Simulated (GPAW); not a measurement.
# CoMo (P-6m2) in GPAW: reference runs

Reference runs on CoMo: the cell as given and a disturbed copy.

Program: GPAW 26.7.0. These are calculated values, not measurements. Logs are shortened: lines on timing, memory, paths and dates and some standing lists are left out, and cuts for length are marked. The log counts tension as positive stress, the text compression.

## 1. The crystal as given

Symmetry: P-6m2, No. 187, hexagonal system. Conventional cell: a = 2.695 Å, b = 2.695 Å, c = 4.184 Å, α = 90.00°, β = 90.00°, γ = 120.00°. Mo (site symmetry -6m2) has 6 Co at 2.61 Å and 6 Mo at 2.69 Å as nearest neighbours. Co (site symmetry -6m2) has 6 Mo at 2.61 Å and 6 Co at 2.69 Å as nearest neighbours.

The cell comes from a database or a generator and needn't be the stable form of this composition.

## 2. Single point, PBEsol, collinear spin, ferromagnetic start

run.py reads:

```python
from ase import Atoms
from ase.dft.bandgap import bandgap
from ase.io import write
from ase.units import Bohr, GPa
from gpaw import GPAW, PW, setup_paths
from gpaw.elf import elf_from_dft_calculation

setup_paths.insert(0, '.')

atoms = Atoms(['Mo', 'Co'],
              cell=[[2.6949279053, 0.0, 0.0],
                    [-1.3474639526, 2.3338760273, 0.0],
                    [0.0, 0.0, 4.183618]],
              scaled_positions=[[0.3333333333, 0.6666666667, 0.0],
                                [0.6666666667, 0.3333333333, 0.5]],
              pbc=True)
atoms.set_initial_magnetic_moments([1.0, 2.0])

calc = GPAW(mode=PW(600),
            xc='PBEsol',
            kpts={'size': (11, 11, 7), 'gamma': True},
            occupations={'name': 'fermi-dirac', 'width': 0.05},
            nbands=24,
            convergence={'density': 1e-05, 'energy': 1e-05},
            maxiter=150,
            txt='gpaw.txt')
atoms.calc = calc
energy = atoms.get_potential_energy()
forces = atoms.get_forces()
stress = atoms.get_stress()
calc.write('gs.gpw')
write('result.traj', atoms)
print(f'Energy: {energy:.6f} eV')
print('Forces (eV/A):')
print(forces.round(4))
print('Stress (GPa):', (stress / GPa).round(3))
print('Moments:', calc.get_magnetic_moments().round(3))
print('Fermi level:', round(calc.get_fermi_level(), 4), 'eV')
print(f'Gap: {bandgap(calc)[0]:.4f} eV, direct: {bandgap(calc, direct=True)[0]:.4f} eV')

# fields on the real-space grid
write('density.cube', atoms, data=calc.get_pseudo_density() * Bohr**3)
write('potential.cube', atoms, data=calc.get_electrostatic_potential())
write('spin.cube', atoms, data=(calc.get_pseudo_density(spin=0) - calc.get_pseudo_density(spin=1)) * Bohr**3)
write('elf.cube', atoms, data=elf_from_dft_calculation(calc).data)
```

Potentials or basis: PAW data sets generated in the run's folder for this functional, pw.

Started as:

```bash
$ gpaw-setup -f PBEsol Co Mo
$ OMP_NUM_THREADS=1 python run.py
```

gpaw.txt:

```text
__  _  _
 | _ |_)|_||  |
 |__||  | ||/\| - 26.7.0

Input parameters:
  mode=PW(ecut=600.0),
  convergence={'density': 1e-05, 'energy': 1e-05},
  kpts=MonkhorstPack(size=(11, 11, 7), gamma=True),
  maxiter=150,
  nbands=24,
  occupations=Occupations(name='fermi-dirac', width=0.05),
  xc=XC(name='PBEsol')

Diagonalizing LCAO Hamiltonian
Converting LCAO to pw mode

          Co

        Mo

Atoms  # Å, Bohr magnetons
|   | symbol |         x |        y |        z |    initial magnetic moments |
|---|--------|-----------|----------|----------|-----------------------------|
| 0 |     Mo | -0.000000 | 1.555917 | 0.000000 | ( 0.0000,  0.0000,  1.0000) |
| 1 |     Co |  1.347464 | 0.777959 | 2.091809 | ( 0.0000,  0.0000,  2.0000) |

Unit cell  # Å
| periodic |         x |        y |        z |  lengths |     angles |
|----------|-----------|----------|----------|----------|------------|
|      yes |  2.694928 | 0.000000 | 0.000000 | 2.694928 |  90.000000 |
|      yes | -1.347464 | 2.333876 | 0.000000 | 2.694928 |  90.000000 |
|      yes |  0.000000 | 0.000000 | 4.183618 | 4.183618 | 120.000000 |

Number of symmetries: 12
Symmetry operations  # r_c * U_cc + t_c -> r_c
|    | kind |            matrix            |
|----|------|------------------------------|
|  0 |  σ   |  1, 1, 0,  0,-1, 0,  0, 0, 1 |
|  1 |  C2  |  1, 1, 0,  0,-1, 0,  0, 0,-1 |
|  2 |  E   |  1, 0, 0,  0, 1, 0,  0, 0, 1 |
|  3 |  σ   |  1, 0, 0,  0, 1, 0,  0, 0,-1 |
|  4 |  C3  |  0, 1, 0, -1,-1, 0,  0, 0, 1 |
|  5 |  S3  |  0, 1, 0, -1,-1, 0,  0, 0,-1 |
|  6 |  σ   |  0,-1, 0, -1, 0, 0,  0, 0, 1 |
|  7 |  C2  |  0,-1, 0, -1, 0, 0,  0, 0,-1 |
|  8 |  σ   | -1, 0, 0,  1, 1, 0,  0, 0, 1 |
|  9 |  C2  | -1, 0, 0,  1, 1, 0,  0, 0,-1 |
| 10 |  C3  | -1,-1, 0,  1, 0, 0,  0, 0, 1 |
| 11 |  S3  | -1,-1, 0,  1, 0, 0,  0, 0,-1 |

BZ-sampling:
  Number of BZ points: 847
  Number of IBZ points: 64

  Monkhorst-Pack size: [11, 11, 7]
  Monkhorst-Pack shift: [0, 0, 0]

K-points  # in reciprocal-cell coordinates
|     |                                coordinates |     weight |
|-----|--------------------------------------------|------------|
|   0 | (  0.00000000,   0.00000000,   0.00000000) | 0.00118064 |
|   1 | (  0.00000000,   0.00000000,   0.14285714) | 0.00236128 |
|   2 | (  0.00000000,   0.00000000,   0.28571429) | 0.00236128 |
|   3 | (  0.00000000,   0.00000000,   0.42857143) | 0.00236128 |
|   4 | (  0.09090909,   0.00000000,   0.00000000) | 0.00708383 |
|   5 | (  0.09090909,   0.00000000,   0.14285714) | 0.01416765 |
|   6 | (  0.09090909,   0.00000000,   0.28571429) | 0.01416765 |
|   7 | (  0.09090909,   0.00000000,   0.42857143) | 0.01416765 |
|   8 | (  0.18181818,  -0.09090909,   0.00000000) | 0.00708383 |
|   9 | (  0.18181818,  -0.09090909,   0.14285714) | 0.01416765 |
| ... |                                            |            |
|  63 | (  0.45454545,   0.45454545,   0.42857143) | 0.01416765 |

Plane wave coefficients: 905
Cutoff: 600.0 eV

Spin-components: 2 (collinear spins)
Bands:           24
Projectors:      12
Spin-degeneracy: 1
Datatype:        complex128

Parallelization:
  kpt:    1
  domain: 1
  band:   1

Density:
  Valence electrons: 23.0
  Components: 2
  Grid points: [16 16 24]
  Charge: 0.0  # |e|

Potential:
  Grid points: [16 16 24]

species:
  Mo:
    name:    Molybdenum
    Z:       42.0
    valence: 14
    core:    28
    charge:  0.0  # [|e|]
    compensation charges:
      type: gauss
      rc: 0.38  # [Å]
      lmax: 2
    cutoffs:
      filter: 2.16  # [Å]
      core: 1.42  # [Å]
    projectors
    | kind |    occ | energy [eV] | rcut [Å] |
    |------|--------|-------------|----------|
    |   4s |  2.000 |     -64.262 |    1.238 |
    |   5s |  1.000 |      -4.116 |    1.238 |
    |   4p |  6.000 |     -38.461 |    1.296 |
    |   5p |  0.000 |      -1.012 |    1.296 |
    |   4d |  5.000 |      -3.770 |    1.296 |
    |    d |        |      23.442 |    1.296 |

    Using partial waves for Mo as LCAO basis

  Co:
    name:    Cobalt
    Z:       27.0
    valence: 9
    core:    18
    charge:  0.0  # [|e|]
    compensation charges:
      type: gauss
      rc: 0.32  # [Å]
      lmax: 2
    cutoffs:
      filter: 1.87  # [Å]
      core: 2.55  # [Å]
    projectors
    | kind |    occ | energy [eV] | rcut [Å] |
    |------|--------|-------------|----------|
    |   4s |  2.000 |      -5.488 |    1.005 |
    |   4p |  0.000 |      -1.248 |    1.058 |
    |   3d |  7.000 |      -8.230 |    1.005 |
    |    s |        |      21.723 |    1.005 |
    |    p |        |      25.963 |    1.058 |
    |    d |        |      18.981 |    1.005 |

    Using partial waves for Co as LCAO basis

Reference energy: -147943.571726  # eV

eigensolver:
  PPCG
  Converge bands: occupied
  niter=2

density mixing:
  MSR1-Mixer
  Pratt-step length: 0.05
  Maximum mixing coefficient: 0.75
  Old densities: 10
  SVD Regularization: 0.005
  Good broyden scale: 1.0
  Trust region scale: 1.0
  Backstep threshold: 4.0
  History deletion threshold: 6.0
  Fourier metric: weight=20.0, sigma=0.015

occupation numbers:
  Fermi-Dirac:
    width: 0.0500  # eV

poisson solver:
  ecut: 4800.0  # eV

xc functional:
  name: PBEsol with 2 nearest neighbor stencil

convergence criteria:
- Maximum integral of absolute [dens]ity change: 1e-05 electrons / valence electron
- Maximum [total energy] change in last 3 cyles: 1e-05 eV / valence electron
- Maximum integral of absolute [eigenst]ate change: 4e-08 eV^2 / valence electron
maximum number of iterations: 150

SCF iterations
|iter     | |      energy | eigst |  dens |  magmom |
|---------|-|-------------|-------|-------|---------|
|iter:   1| |  -20.551246 | +0.35 |       |  +2.9927|
|iter:   2| |  -20.527281 | -2.18 | -0.93 |  +2.9100|
|iter:   3| |  -21.446124 | -1.74 | -0.96 |  +1.5875|
|iter:   4| |  -22.764095 | -1.33 | -0.93 |  +1.9653|
|iter:   5| |  -20.719770 | -1.91 | -0.69 |  +1.2064|
|iter:   6| |  -20.698168 | -2.95 | -1.35 |  +0.6415|
|iter:   7| |  -20.697136 | -4.37 | -2.05 |  +0.5463|
|iter:   8| |  -20.697754 | -4.50 | -2.24 |  +0.4973|
|iter:   9| |  -20.698178 | -4.61 | -2.46 |  +0.5037|
|iter:  10| |  -20.698178 | -5.87 | -2.98 |  +0.5129|
|iter:  11| |  -20.698153c| -6.77 | -3.42 |  +0.5143|
|iter:  12| |  -20.698132c| -7.36 | -3.80 |  +0.5126|
|iter:  13| |  -20.698111c| -7.80c| -4.06 |  +0.5100|
|iter:  14| |  -20.698099c| -7.83c| -4.49 |  +0.5087|
|iter:  15| |  -20.698101c| -8.15c| -4.78 |  +0.5089|
|iter:  16| |  -20.698101c| -9.18c| -5.37c|  +0.5089|

Converged in 16 steps
Energy contributions relative to reference atoms: (reference = -147943.571726)

Energy contributions:
  Kinetic:          -8.125182
  Coulomb:           4.130079
  Zero:             -0.349799
  External:          0.000000
  Xc:              -16.344535
  Entropy:          -0.017330
  Spinorbit:         0.000000
  ----------------------------
  Free energy:     -20.706766
  Extrapolated:    -20.698101

dipole moment: (-1.477578, 0.853079, -15.675220)  # |e|*Ang

Total magnetic moment: (0.000000, 0.000000, 0.508910)

Local magnetic moments
|        x |        y |         z |
|----------|----------|-----------|
| 0.000000 | 0.000000 | -0.043687 |  # Mo   0
| 0.000000 | 0.000000 |  0.580740 |  # Co   1

Fermi level: 12.011
Eigenvalues  # (at kpt = [0.000, 0.000, 0.000])
| band index |      eig [eV] | occ [0-1] |      eig [eV] | occ [0-1] |
|------------|---------------|-----------|---------------|-----------|
|          0 |       -48.775 |     1.000 |       -48.801 |     1.000 |
|        ... |               |           |               |           |
|          5 |         7.206 |     1.000 |         7.287 |     1.000 |
|          6 |        10.255 |     1.000 |        10.869 |     1.000 |
|          7 |        10.255 |     1.000 |        10.869 |     1.000 |
|          8 |        10.608 |     1.000 |        10.979 |     1.000 |
|          9 |        10.842 |     1.000 |        11.271 |     1.000 |
|         10 |        10.842 |     1.000 |        11.271 |     1.000 |
[... 8 lines left out ...]
|         19 |        33.320 |     0.000 |        33.418 |     0.000 |
|         20 |        33.320 |     0.000 |        33.418 |     0.000 |
|        ... |               |           |               |           |
|         23 |        35.579 |     0.000 |        35.208 |     0.000 |

No gap
No difference between direct/indirect transitions

Forces  # eV/Ang
|       x |       y |       z |
|---------|---------|---------|
| 0.00000 | 0.00000 | 0.00000 |  # Mo   0
| 0.00000 | 0.00000 | 0.00000 |  # Co   1

Stress tensor  # eV/Ang^3
|         x |         y |        z |
|-----------|-----------|----------|
|  0.051077 | -0.000000 | 0.000000 |
| -0.000000 |  0.051077 | 0.000000 |
|  0.000000 |  0.000000 | 0.037698 |

# Writing to gs.gpw (mode='')
```

Wall time 69 s (1 thread of Intel Xeon Platinum 8375C at 2.90GHz (Ice Lake), shared host); peak memory 0.2 GiB.

Results:

```
Free energy            : -20.7068 eV
Pressure               : -7.5 GPa
Band gap on the k mesh : none (metal or under the smearing width)
Net moment             : 0.51 μB per cell
Site moments           : Mo -0.04; Co +0.58 μB
```

## 3. Single point, PBEsol, collinear spin, ferromagnetic start (atoms moved at random, drawn with an rms of 0.05 Å)

Changes to run.py since step 2:

```diff
@@ -3,5 +3,4 @@
 from ase.io import write
-from ase.units import Bohr, GPa
+from ase.units import GPa
 from gpaw import GPAW, PW, setup_paths
-from gpaw.elf import elf_from_dft_calculation
 
@@ -13,4 +12,4 @@
                     [0.0, 0.0, 4.183618]],
-              scaled_positions=[[0.3333333333, 0.6666666667, 0.0],
-                                [0.6666666667, 0.3333333333, 0.5]],
+              scaled_positions=[[0.338245, 0.677687, -0.00382],
+                                [0.648248, 0.33124, 0.495901]],
               pbc=True)
@@ -39,7 +38 @@
 print(f'Gap: {bandgap(calc)[0]:.4f} eV, direct: {bandgap(calc, direct=True)[0]:.4f} eV')
-
-# fields on the real-space grid
-write('density.cube', atoms, data=calc.get_pseudo_density() * Bohr**3)
-write('potential.cube', atoms, data=calc.get_electrostatic_potential())
-write('spin.cube', atoms, data=(calc.get_pseudo_density(spin=0) - calc.get_pseudo_density(spin=1)) * Bohr**3)
-write('elf.cube', atoms, data=elf_from_dft_calculation(calc).data)
```

Potentials or basis: PAW data sets generated in the run's folder for this functional, pw.

Started as:

```bash
$ gpaw-setup -f PBEsol Co Mo
$ OMP_NUM_THREADS=1 python run.py
```

gpaw.txt:

```text
__  _  _
 | _ |_)|_||  |
 |__||  | ||/\| - 26.7.0

Input parameters:
  mode=PW(ecut=600.0),
  convergence={'density': 1e-05, 'energy': 1e-05},
  kpts=MonkhorstPack(size=(11, 11, 7), gamma=True),
  maxiter=150,
  nbands=24,
  occupations=Occupations(name='fermi-dirac', width=0.05),
  xc=XC(name='PBEsol')

Diagonalizing LCAO Hamiltonian
Converting LCAO to pw mode

          Co

        Mo

Atoms  # Å, Bohr magnetons
|   | symbol |         x |        y |         z |    initial magnetic moments |
|---|--------|-----------|----------|-----------|-----------------------------|
| 0 |     Mo | -0.001613 | 1.581637 | -0.015981 | ( 0.0000,  0.0000,  1.0000) |
| 1 |     Co |  1.300648 | 0.773073 |  2.074660 | ( 0.0000,  0.0000,  2.0000) |

Unit cell  # Å
| periodic |         x |        y |        z |  lengths |     angles |
[... 183 lines left out ...]
Local magnetic moments
|        x |        y |         z |
|----------|----------|-----------|
| 0.000000 | 0.000000 | -0.042820 |  # Mo   0
| 0.000000 | 0.000000 |  0.585475 |  # Co   1

Fermi level: 12.014
Eigenvalues  # (at kpt = [0.000, 0.000, 0.000])
| band index |      eig [eV] | occ [0-1] |      eig [eV] | occ [0-1] |
|------------|---------------|-----------|---------------|-----------|
|          0 |       -48.775 |     1.000 |       -48.800 |     1.000 |
|        ... |               |           |               |           |
|          5 |         7.206 |     1.000 |         7.289 |     1.000 |
|          6 |        10.239 |     1.000 |        10.848 |     1.000 |
|          7 |        10.266 |     1.000 |        10.896 |     1.000 |
|          8 |        10.594 |     1.000 |        10.955 |     1.000 |
|          9 |        10.775 |     1.000 |        11.194 |     1.000 |
|         10 |        10.903 |     1.000 |        11.351 |     1.000 |
[... 8 lines left out ...]
|         19 |        33.187 |     0.000 |        33.285 |     0.000 |
|         20 |        33.374 |     0.000 |        33.416 |     0.000 |
|        ... |               |           |               |           |
|         23 |        35.304 |     0.000 |        35.307 |     0.000 |

No gap
No difference between direct/indirect transitions

Forces  # eV/Ang
|        x |        y |        z |
|----------|----------|----------|
| -0.15129 | -0.10296 | -0.00779 |  # Mo   0
|  0.15129 |  0.10296 |  0.00770 |  # Co   1

Stress tensor  # eV/Ang^3
|         x |         y |         z |
|-----------|-----------|-----------|
|  0.053881 |  0.004688 | -0.000032 |
|  0.004688 |  0.047682 | -0.000022 |
| -0.000032 | -0.000022 |  0.036722 |

# Writing to gs.gpw (mode='')
```

Wall time 7 min (1 thread of Intel Xeon Platinum 8375C at 2.90GHz (Ice Lake), shared host); peak memory 0.53 GiB.

Results:

```
Free energy            : -20.7017 eV
Pressure               : -7.4 GPa
Largest force          : 0.183 eV/Å
Band gap on the k mesh : none (metal or under the smearing width)
Net moment             : 0.52 μB per cell
Site moments           : Mo -0.04; Co +0.59 μB
```

Forces on the atoms (eV/Å):
```
Mo  -0.151 -0.103 -0.008
Co   0.151  0.103  0.008
```
